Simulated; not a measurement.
# NbVC2 (R-3m): notebook

Runs on NbVC2. Level: PBEsol. Tasks: single point.

Everything below comes from runs of the program. Logs are shortened: lines on timing, memory, paths and dates and some standing lists are left out, and cuts for length are marked.

### Step 1. Starting point

It takes space group R-3m (No. 166, trigonal). Conventional cell: a = 3.086 Å, b = 3.086 Å, c = 15.023 Å, α = 90.00°, β = 90.00°, γ = 120.00°. Nb (site symmetry -3m) is surrounded by 6 C at 2.23 Å. V (site symmetry -3m) is surrounded by 6 C at 2.13 Å. C (site symmetry 3m) has 3 V at 2.13 Å and 3 Nb at 2.23 Å as nearest neighbours.

The cell comes from a database or a generator and needn't be the stable form of this composition.

### Step 2. Single point, PBEsol, collinear spin, program default start

input.yaml reads:

```yaml
crystal:
  lattice:
    - [1.5432317603, 0.8909852722, 5.0075023923]
    - [-1.5432317603, 0.8909852722, 5.0075023923]
    - [0.0, -1.7819705444, 5.0075023923]
  atoms:
    - { symbol: Nb, position: [0.0, 0.0, 0.0] }
    - { symbol: V, position: [0.5, 0.5, 0.5] }
    - { symbol: C, position: [0.244425, 0.244425, 0.244425] }
    - { symbol: C, position: [0.755575, 0.755575, 0.755575] }
hamiltonian:
  xc: pbesol
  pseudopotentials: { kind: paw }
magnetization:
  spin_polarized: true
  initial_magnetization: 0.0
  spin_locking: { lock_magnetization: hard }
kpoints:
  mp_grid: { grid: [8, 8, 8] }
scf:
  occupations: { method: fermi_dirac, width: 0.05 }
  lower_state_search: "off"
output:
  forces: true
  stress: true
  eigenvalues: true
  write_density: true
  write_potential: true
  elf: true
  volumetric_format: npy
```

Potentials or basis: built-in PAW.

Command:

```sh
$ dft run input.yaml --threads 2 --pin off --max-ram 5632MiB --backend cpu --events-out ev --progress --plain --runs-dir out
```

The log of the run:

```text
Warning: output.stress: scf.convergence.dr2_threshold = 1e-7 eV (the SCF's general default) is looser than the 4e-10 eV advised for a printed stress (1e-10 eV for each atom of the cell: 4). What an SCF threshold leaves in a stress goes as its square root, and in the free energy as the threshold itself, and one threshold admits the most on a small cell: of the crystals measured, under no hybrid functional and no lock of the moments, on runs that ended without the residual-converged pass, on stresses that held no estimate of that error, the worst erred by over 100 MPa in a component at 1e-7 eV an atom and by under 5 at 1e-10. Set scf.convergence.dr2_threshold to 4e-10 eV or tighter. The threshold is an SCF's pass mark: one that does not reach it within its budget of iterations ends unconverged, or closes short of it on a stop that the run arms, and scf.convergence.dr2_threshold's page says what that costs each kind of run
Warning: RAYON_NUM_THREADS=2 ignored (pool sized by the plan → 2); use --threads N
basis.fft_grid_basis auto: the FFT boxes are laid along the combinations [[1, -1, 0], [0, 1, 0], [0, -1, 1]] of the cell's own vectors, 3.086, 5.315 and 3.086 Å long. The dense box has 24×36×24 points. Along the cell's own vectors, as sized, it would have 36×36×36, 2.25 times as many. Of the 12 symmetry operations that the crystal satisfies within crystal.symmetry.tolerance (time reversal apart; of a slab, those that keep its plane) the dense box along the cell's own vectors carries 12, and the one as laid loses 8 of those. basis.fft_grid_basis: typed keeps the cell's own vectors: state it where this run's energies or levels are differenced outside the engine with another run's, or held beside a run that keeps those vectors. Those combinations have planes normal to reciprocal vector 3, as the cell's own vectors have. Each planar average written beside output.write_density, output.write_potential has a row for each plane of the box: 24. The volumetric files lie along those combinations, not along the cell's own vectors: a cube or XSF file states them, and fields.json those of NumPy files.
Engine: dft, aarch64-unknown-linux-gnu
Pseudopotentials: kind: paw
Pseudopotential: Nb, paw, valence charge 13, recommended cutoff 420 eV (normal), Nb.paw
Pseudopotential: V, paw, valence charge 13, recommended cutoff 420 eV (normal), V.paw
Pseudopotential: C, paw, valence charge 4, recommended cutoff 420 eV (normal), C.paw
Functional definition: PBEsol
  exchange = pbesol_x
  correlation = pbesol_c
Crystal: 4 atoms, lattice volume = 41.312 Å³
Basis set: ecut = 420 eV, 821 PW (Γ), FFT grids on a1−a2, a2, −a2+a3, exchange–correlation on 48×72×48 points (8 copies of the dense FFT grid, shifted against one another)
Bands: 21, of which v1, the nominal top of the filled ones, is band 17 counted from 1 (16 counted from 0)
Symmetry: 12 space group operations
Space group: R-3m (ITA 166), of the structure as read, at distance tolerance 3.5e-5 Å
k-points: 65 of 512
Non-local potential: Nb, projectors of the file, l = 0: 3, l = 1: 2, l = 2: 2, l = 3: 1
Non-local potential: V, projectors of the file, l = 0: 3, l = 1: 2, l = 2: 3, l = 3: 1
Non-local potential: C, projectors of the file, l = 0: 2, l = 1: 2, l = 2: 1
PAW form: soft (Blöchl's): semilocal exchange-correlation on the pseudo side does not see the compensation charge
PAW frozen core: Nb, regenerated for the run's functional, and the local potential with it (the file was generated under x = pbe(κ = 0.804, μ = 0.2195149727645171), c = pbe(β = 0.06672455060314922))
PAW frozen core: V, regenerated for the run's functional, and the local potential with it (the file was generated under x = pbe(κ = 0.804, μ = 0.2195149727645171), c = pbe(β = 0.06672455060314922))
PAW frozen core: C, regenerated for the run's functional, and the local potential with it (the file was generated under x = pbe(κ = 0.804, μ = 0.2195149727645171), c = pbe(β = 0.06672455060314922))
PAW one-centre angular grid: Nb, 590 points (default); XC on 64 Gauss nodes
PAW one-centre angular grid: V, 590 points (default); XC on 64 Gauss nodes
PAW one-centre angular grid: C, 110 points (default); XC on 64 Gauss nodes
Initial density: superposition of atomic densities (chi_scale 0.1, normalization cell, long waves kept (reshape's long-wave potential 0.01 eV rms))
Initial wavefunctions: pseudopotential atomic-orbital guess
Functional: x = pbesol(κ = 0.804, μ = 0.12345679012345678), c = pbesol(β = 0.046)
SCF iter   1: F=—  HF=-7879.382110 eV  |F-HF|=—  |Δ(HF+E_count)|=         —  Δρ=7.57e-2 (↑7.57e-2 ↓7.57e-2)  dr2=1.43e1  dr2_m=0.00e0  M=0.000 μB ∫|m|=0.000 μB  β_m=0.30  ethr=3.10e-3  ⟨swp⟩=5.0  Hψ=5170  notcnv=0
preconditioner: auto → Kerker (q_TF=auto, 2.641 Å⁻¹)  [metal: Δε(μ)=0.038 eV  Ē_g=7.754 eV  σ=0.050 eV  W_gap=0.19  n_scr=16 (ndim 8)  ℏωp=24.5 eV  f_vac=0.000  D(μ)=1.95/eV (n_scr^D=22)]
spin=Collinear: Kerker preconditioning applied to the charge; magnetization (m = ρ↑ − ρ↓) channel mixes plain (no charge-response kernel on spin).
SCF iter   2: F=—  HF=-7877.089345 eV  |F-HF|=—  |Δ(HF+E_count)|=    2.29e0  Δρ=3.81e-2 (↑3.81e-2 ↓3.81e-2)  dr2=4.85e0  dr2_m=0.00e0  M=0.000 μB ∫|m|=0.000 μB  β_m=0.42  ethr=3.10e-3  ⟨swp⟩=2.3  Hψ=2766  notcnv=0
SCF iter   3: F=—  HF=-7876.232553 eV  |F-HF|=—  |Δ(HF+E_count)|=   8.57e-1  Δρ=1.88e-2 (↑1.88e-2 ↓1.88e-2)  dr2=5.36e-1  dr2_m=0.00e0  M=0.000 μB ∫|m|=0.000 μB  β_m=0.38  ethr=3.10e-3  ⟨swp⟩=4.7  Hψ=9075  notcnv=0  defer=6
automatic band count: the SCF goes on with 25 bands, as 21 were too few: the levels above may hold too much charge
SCF iter   4: F=—  HF=-7876.166022 eV  |F-HF|=—  |Δ(HF+E_count)|=   6.65e-2  Δρ=8.96e-3 (↑8.96e-3 ↓8.96e-3)  dr2=8.05e-2  dr2_m=0.00e0  M=0.000 μB ∫|m|=0.000 μB  β_m=0.63  ethr=1.58e-3  ⟨swp⟩=2.0  Hψ=2581  notcnv=0  defer=60
SCF iter   5: F=—  HF=-7876.161122 eV  |F-HF|=—  |Δ(HF+E_count)|=   4.90e-3  Δρ=3.13e-3 (↑3.13e-3 ↓3.13e-3)  dr2=1.57e-2  dr2_m=0.00e0  M=0.000 μB ∫|m|=0.000 μB  β_m=0.59  ethr=2.37e-4  ⟨swp⟩=2.1  Hψ=2475  notcnv=0  defer=61
SCF iter   6: F=—  HF=-7876.158470 eV  |F-HF|=—  |Δ(HF+E_count)|=   2.65e-3  Δρ=8.87e-4 (↑8.87e-4 ↓8.87e-4)  dr2=1.33e-3  dr2_m=0.00e0  M=0.000 μB ∫|m|=0.000 μB  β_m=0.79  ethr=4.61e-5  ⟨swp⟩=2.2  Hψ=2271  notcnv=0  defer=61
SCF iter   7: F=—  HF=-7876.158235 eV  |F-HF|=—  |Δ(HF+E_count)|=   2.35e-4  Δρ=1.15e-4 (↑1.15e-4 ↓1.15e-4)  dr2=4.17e-5  dr2_m=0.00e0  M=0.000 μB ∫|m|=0.000 μB  β_m=0.88  ethr=3.91e-6  ⟨swp⟩=2.0  Hψ=1900  notcnv=0  defer=61
SCF iter   8: F=—  HF=-7876.158238 eV  |F-HF|=—  |Δ(HF+E_count)|=   2.41e-6  Δρ=3.06e-5 (↑3.06e-5 ↓3.06e-5)  dr2=1.81e-6  dr2_m=0.00e0  M=0.000 μB ∫|m|=0.000 μB  β_m=0.94  ethr=1.23e-7  ⟨swp⟩=2.3  Hψ=2198  notcnv=0  defer=61
SCF iter   9: F=—  HF=-7876.158237 eV  |F-HF|=—  |Δ(HF+E_count)|=   3.47e-7  Δρ=6.10e-6 (↑6.10e-6 ↓6.10e-6)  dr2=1.99e-7  dr2_m=0.00e0  M=0.000 μB ∫|m|=0.000 μB  β_m=0.90  ethr=5.33e-9  ⟨swp⟩=2.0  Hψ=2162  notcnv=0  defer=61
SCF iter  10: F=-7876.158237 eV  HF=-7876.158237 eV  |F-HF|=1.33e-8  |Δ(HF+E_count)|=   2.47e-8  Δρ=1.80e-6 (↑1.80e-6 ↓1.80e-6)  dr2=1.44e-8  dr2_m=0.00e0  M=0.000 μB ∫|m|=0.000 μB  ethr=2.94e-10  ⟨swp⟩=10.7  Hψ=8049  notcnv=0
SCF 1 converged in 10 iterations: F = -7876.158237 eV  dr2 = 1.44e-8
SCF converged after 10 iterations
Stability checked in part: among states of this total moment the steps that led to this state did not find it unstable. No probe was made; neither looks for a lower state of another moment (fixed_total_moment; see scf.lower_state_search)
Magnetization: 0.0000 μB (17.0000 up, 17.0000 down)
Absolute magnetization: 0.0000 μB (∫|ρ↑−ρ↓|)
Spin contamination: 0.0000 ħ² per cell (⟨S²⟩ above its minimum at these occupations)
Per-site moments (μB) at R_I (Å): [(0.0, 0.9186177763801037), (0.0, 0.8789188637414984), (0.0, 0.8789188637414985), (0.0, 0.8789188637414984)]
Free energy (F): -7876.158237 eV
Harris-Foulkes:  -7876.158237 eV  (|F-HF|=1.33e-8)
Internal energy: -7876.140233 eV  (E = F + TS)
E sigma→0 (E₀):  -7876.149235 eV
Entropy (-TS):   -0.018004 eV (-4.501 meV/atom)
Fermi energy:    17.494665 (↑ 17.494665, ↓ 17.494665) eV
--- Per-component energies (eV) ---
  E_band       = -164.426298
  E_kinetic    = 906.898055
  E_local      = -1694.739138  (includes V_loc(G=0)·N_el)
  E_nonlocal   = 125.133073
  E_hartree    = 655.797818
  E_xc         = -401.277736
  E_vxc        = -498.592661  (∫ρ·V_xc dr)
  E_paw        = -4291.339168  (= ΣΔE_a)
  E_vpaw       = -314.720153  (= ΣTr[D̂ρ^β])
  E_aug_tail   = 0.000288  (compensation charges beyond the density's cutoff)
  E_ewald      = -3176.994014
  E_core_change = 0.380589  (= ΣΔE_core)
  E_smearing   = -0.018004  (= −TS)
  E_closure    = -0.000000  (closes the sum)
  Σ components = -7876.158237   (vs F -7876.158237, Δ=0.00e0)
--- Forces (eV/Å), atoms counted from 1 ---
  atom   1  Nb    -0.00000000     0.00000000    -0.00000000
  atom   2  V      0.00000000     0.00000000     0.00000000
  atom   3  C      0.00000000     0.00000000     0.14832853
  atom   4  C      0.00000000    -0.00000000    -0.14832853
  max |Σ_I F_I| component: 5.55e-17 eV/Å
--- Stress (GPa, compression-positive) ---
      -11.801368       0.000000       0.000000
        0.000000     -11.801368       0.000000
        0.000000       0.000000     -13.558756
  P = ⅓ Tr σ = -12.3872 GPa (-123.872 kbar)
--- Band table (eV; the first three rows and the last of 130) ---
  k-point 0 ↑: bands = ["-47.2340", "-38.0154", "-21.1902", "-21.1027", "-21.1027", "-14.2606", "-13.7842", "-13.7842", "3.9044", "7.7359", "10.1139", "12.8408", "12.8408", "16.3436", "16.3436", "16.3933", "17.5699", "17.5699", "17.8495", "17.8495", "17.9600", "19.1416", "19.1416", "20.3707", "23.9947"]
  k-point 1 ↑: bands = ["-47.2306", "-38.0015", "-21.1840", "-21.1333", "-21.1098", "-14.2402", "-13.9052", "-13.8107", "4.2406", "7.4778", "10.5230", "12.9660", "13.0194", "15.2240", "15.6350", "15.8429", "16.4506", "17.3621", "18.3651", "18.6300", "18.9019", "19.4548", "20.1908", "20.3405", "23.8563"]
  k-point 2 ↑: bands = ["-47.2222", "-37.9678", "-21.2066", "-21.1688", "-21.1268", "-14.1969", "-14.1821", "-13.8741", "5.1026", "7.0580", "11.3509", "12.9891", "13.3025", "13.4169", "14.4944", "15.0104", "16.5795", "17.9159", "18.4890", "18.8278", "19.2141", "20.2893", "20.6741", "21.5284", "23.4058"]
  k-point 64 ↓: bands = ["-47.2339", "-38.0158", "-21.1826", "-21.1027", "-21.1027", "-14.2821", "-13.7845", "-13.7845", "5.2485", "5.4245", "13.0838", "13.3689", "14.0717", "14.0717", "14.1287", "14.1287", "17.3203", "17.3203", "17.9861", "17.9861", "18.4676", "19.2756", "21.7430", "21.7430", "22.9625"]
```

Wall time 3.4 s (2 threads of Arm Neoverse V2, shared host); peak memory 0.4 GiB.

What came out:

```
Free energy     : -7876.1582 eV
Pressure        : -12.4 GPa
Largest force   : 0.148 eV/Å
Net moment      : 0.00 μB per cell
Absolute moment : 0.00 μB per cell
```

Forces in eV/Å, atoms in the order of the input:
```
Nb   0.000  0.000  0.000
V    0.000  0.000  0.000
C    0.000  0.000  0.148
C    0.000  0.000 -0.148
```

Caveat: the total moment is fixed, so each spin has its own Fermi level; the PAW data sets come from PBE, with cores solved anew for the run's functional, which leaves a small shift of forces and pressure; the thresholds are loose for stress.

### Step 3. Single point, PBEsol, collinear spin, ferromagnetic start

input.yaml: that of step 2 with these lines changed.

```diff
@@ -7,3 +7,3 @@
     - { symbol: Nb, position: [0.0, 0.0, 0.0] }
-    - { symbol: V, position: [0.5, 0.5, 0.5] }
+    - { symbol: V, position: [0.5, 0.5, 0.5], spin: 0.5 }
     - { symbol: C, position: [0.244425, 0.244425, 0.244425] }
@@ -15,3 +15,3 @@
   spin_polarized: true
-  initial_magnetization: 0.0
+  initial_magnetization: 0.5
   spin_locking: { lock_magnetization: hard }
```

Potentials or basis: built-in PAW.

Command:

```sh
$ dft run input.yaml --threads 2 --pin off --max-ram 5632MiB --backend cpu --events-out ev --progress --plain --runs-dir out
```

Run time: 5.4 s. Hardware: 2 threads of Arm Neoverse V2, shared host; peak memory 0.4 GiB.

Results (log left out):

```
Free energy     : -7876.1299 eV
Pressure        : -12.0 GPa
Largest force   : 0.186 eV/Å
Net moment      : 0.50 μB per cell
Absolute moment : 0.50 μB per cell
Site moments    : Nb +0.04; V +0.31; C +0.01 μB
```

Forces in eV/Å, atoms in the order of the input:
```
Nb   0.000  0.000  0.000
V    0.000  0.000  0.000
C    0.000  0.000  0.186
C    0.000  0.000 -0.186
```

Stress tensor (GPa, compression positive):
```
-11.31   0.00   0.00
  0.00 -11.31   0.00
  0.00   0.00 -13.29
```

Caveat: the total moment is fixed, so each spin has its own Fermi level; the PAW data sets come from PBE, with cores solved anew for the run's functional, which leaves a small shift of forces and pressure; the thresholds are loose for stress.

### Step 4. Single point, PBEsol, collinear spin, ferromagnetic start

input.yaml: that of step 3 with these lines changed.

```diff
@@ -7,3 +7,3 @@
     - { symbol: Nb, position: [0.0, 0.0, 0.0] }
-    - { symbol: V, position: [0.5, 0.5, 0.5], spin: 0.5 }
+    - { symbol: V, position: [0.5, 0.5, 0.5], spin: 1.0 }
     - { symbol: C, position: [0.244425, 0.244425, 0.244425] }
@@ -15,3 +15,3 @@
   spin_polarized: true
-  initial_magnetization: 0.5
+  initial_magnetization: 1.0
   spin_locking: { lock_magnetization: hard }
@@ -26,5 +26 @@
   eigenvalues: true
-  write_density: true
-  write_potential: true
-  elf: true
-  volumetric_format: npy
```

Command:

```sh
$ dft run input.yaml --threads 2 --pin off --max-ram 5632MiB --backend cpu --events-out ev --progress --plain --runs-dir out
```

Run time: 5.1 s. Hardware: 2 threads of Arm Neoverse V2, shared host; peak memory 0.39 GiB.

The run converged. Its results:

- Free energy: -7876.0135 eV
- Pressure: -10.6 GPa
- Largest force: 0.269 eV/Å
- Net moment: 1.00 μB per cell
- Absolute moment: 1.00 μB per cell
- Site moments: Nb +0.10; V +0.58; C +0.03 μB

Forces in eV/Å, atoms in the order of the input:
```
Nb   0.000  0.000  0.000
V    0.000  0.000  0.000
C    0.000  0.000  0.269
C    0.000  0.000 -0.269
```

Stress tensor (GPa, compression positive):
```
 -9.84   0.00   0.00
  0.00  -9.84   0.00
  0.00   0.00 -12.19
```

Caveat: the total moment is fixed, so each spin has its own Fermi level; the PAW data sets come from PBE, with cores solved anew for the run's functional, which leaves a small shift of forces and pressure; the thresholds are loose for stress.

### Step 5. Single point, PBEsol, collinear spin, ferromagnetic start

input.yaml: that of step 4 with these lines changed.

```diff
@@ -7,3 +7,3 @@
     - { symbol: Nb, position: [0.0, 0.0, 0.0] }
-    - { symbol: V, position: [0.5, 0.5, 0.5], spin: 1.0 }
+    - { symbol: V, position: [0.5, 0.5, 0.5], spin: 1.5 }
     - { symbol: C, position: [0.244425, 0.244425, 0.244425] }
@@ -15,3 +15,3 @@
   spin_polarized: true
-  initial_magnetization: 1.0
+  initial_magnetization: 1.5
   spin_locking: { lock_magnetization: hard }
```

Command:

```sh
$ dft run input.yaml --threads 2 --pin off --max-ram 5632MiB --backend cpu --events-out ev --progress --plain --runs-dir out
```

Wall time 5.2 s (2 threads of Arm Neoverse V2, shared host); peak memory 0.39 GiB.

It converged, with:

```yaml
Free_energy: -7875.7861 eV
Pressure: -8.5 GPa
Largest_force: 0.337 eV/Å
Net_moment: 1.50 μB per cell
Absolute_moment: 1.50 μB per cell
Site_moments: Nb +0.19; V +0.79; C +0.05 μB
```

Forces in eV/Å, atoms in the order of the input:
```
Nb   0.000  0.000  0.000
V    0.000  0.000  0.000
C    0.000  0.000  0.337
C    0.000  0.000 -0.337
```

Stress tensor (GPa, compression positive):
```
-7.84  0.00  0.00
 0.00 -7.84  0.00
 0.00  0.00 -9.94
```

Caveat: the total moment is fixed, so each spin has its own Fermi level; the PAW data sets come from PBE, with cores solved anew for the run's functional, which leaves a small shift of forces and pressure; the thresholds are loose for stress.

### Step 6. Single point, PBEsol, collinear spin, ferromagnetic start

input.yaml: that of step 5 with these lines changed.

```diff
@@ -7,3 +7,3 @@
     - { symbol: Nb, position: [0.0, 0.0, 0.0] }
-    - { symbol: V, position: [0.5, 0.5, 0.5], spin: 1.5 }
+    - { symbol: V, position: [0.5, 0.5, 0.5], spin: 2.0 }
     - { symbol: C, position: [0.244425, 0.244425, 0.244425] }
@@ -15,3 +15,3 @@
   spin_polarized: true
-  initial_magnetization: 1.5
+  initial_magnetization: 2.0
   spin_locking: { lock_magnetization: hard }
@@ -26 +26,5 @@
   eigenvalues: true
+  write_density: true
+  write_potential: true
+  elf: true
+  volumetric_format: npy
```

Potentials or basis: built-in PAW.

Command:

```sh
$ dft run input.yaml --threads 2 --pin off --max-ram 5632MiB --backend cpu --events-out ev --progress --plain --runs-dir out
```

Wall time 5.6 s (2 threads of Arm Neoverse V2, shared host); peak memory 0.4 GiB.

Results (log left out):

| Item | Value |
| --- | --- |
| Free energy | -7875.4308 eV |
| Pressure | -5.9 GPa |
| Largest force | 0.405 eV/Å |
| Net moment | 2.00 μB per cell |
| Absolute moment | 2.00 μB per cell |
| Site moments | Nb +0.26; V +0.97; C +0.10 μB |

Forces on the atoms (eV/Å):
```
Nb   0.000  0.000  0.000
V    0.000  0.000  0.000
C    0.000  0.000  0.405
C    0.000  0.000 -0.405
```

Stress tensor (GPa, compression positive):
```
-4.47  0.00  0.00
 0.00 -4.47  0.00
 0.00  0.00 -8.83
```

Caveat: the total moment is fixed, so each spin has its own Fermi level; the PAW data sets come from PBE, with cores solved anew for the run's functional, which leaves a small shift of forces and pressure; the thresholds are loose for stress.

### Step 7. The runs side by side

| spin | fixed moment (μB) | pressure (GPa) | moment (μB) | largest force (eV/Å) |
| --- | --- | --- | --- | --- |
| collinear, program default start | 0.0 | -12.4 | 0.00 | 0.15 |
| collinear, ferromagnetic start | 0.5 | -12.0 | 0.50 | 0.19 |
| collinear, ferromagnetic start | 1.0 | -10.6 | 1.00 | 0.27 |
| collinear, ferromagnetic start | 1.5 | -8.5 | 1.50 | 0.34 |
| collinear, ferromagnetic start | 2.0 | -5.9 | 2.00 | 0.40 |

Alike in all rows: task single point; level PBEsol; potentials or basis built-in PAW; cell as given; k mesh 8 × 8 × 8; cutoff (eV) 420; smearing fermi-dirac 0.05 eV.

Caveats: the total moment is fixed, so each spin has its own Fermi level; the PAW data sets come from PBE, with cores solved anew for the run's functional, which leaves a small shift of forces and pressure; the thresholds are loose for stress.

Absolute energies hang on the potentials; compare differences alone.
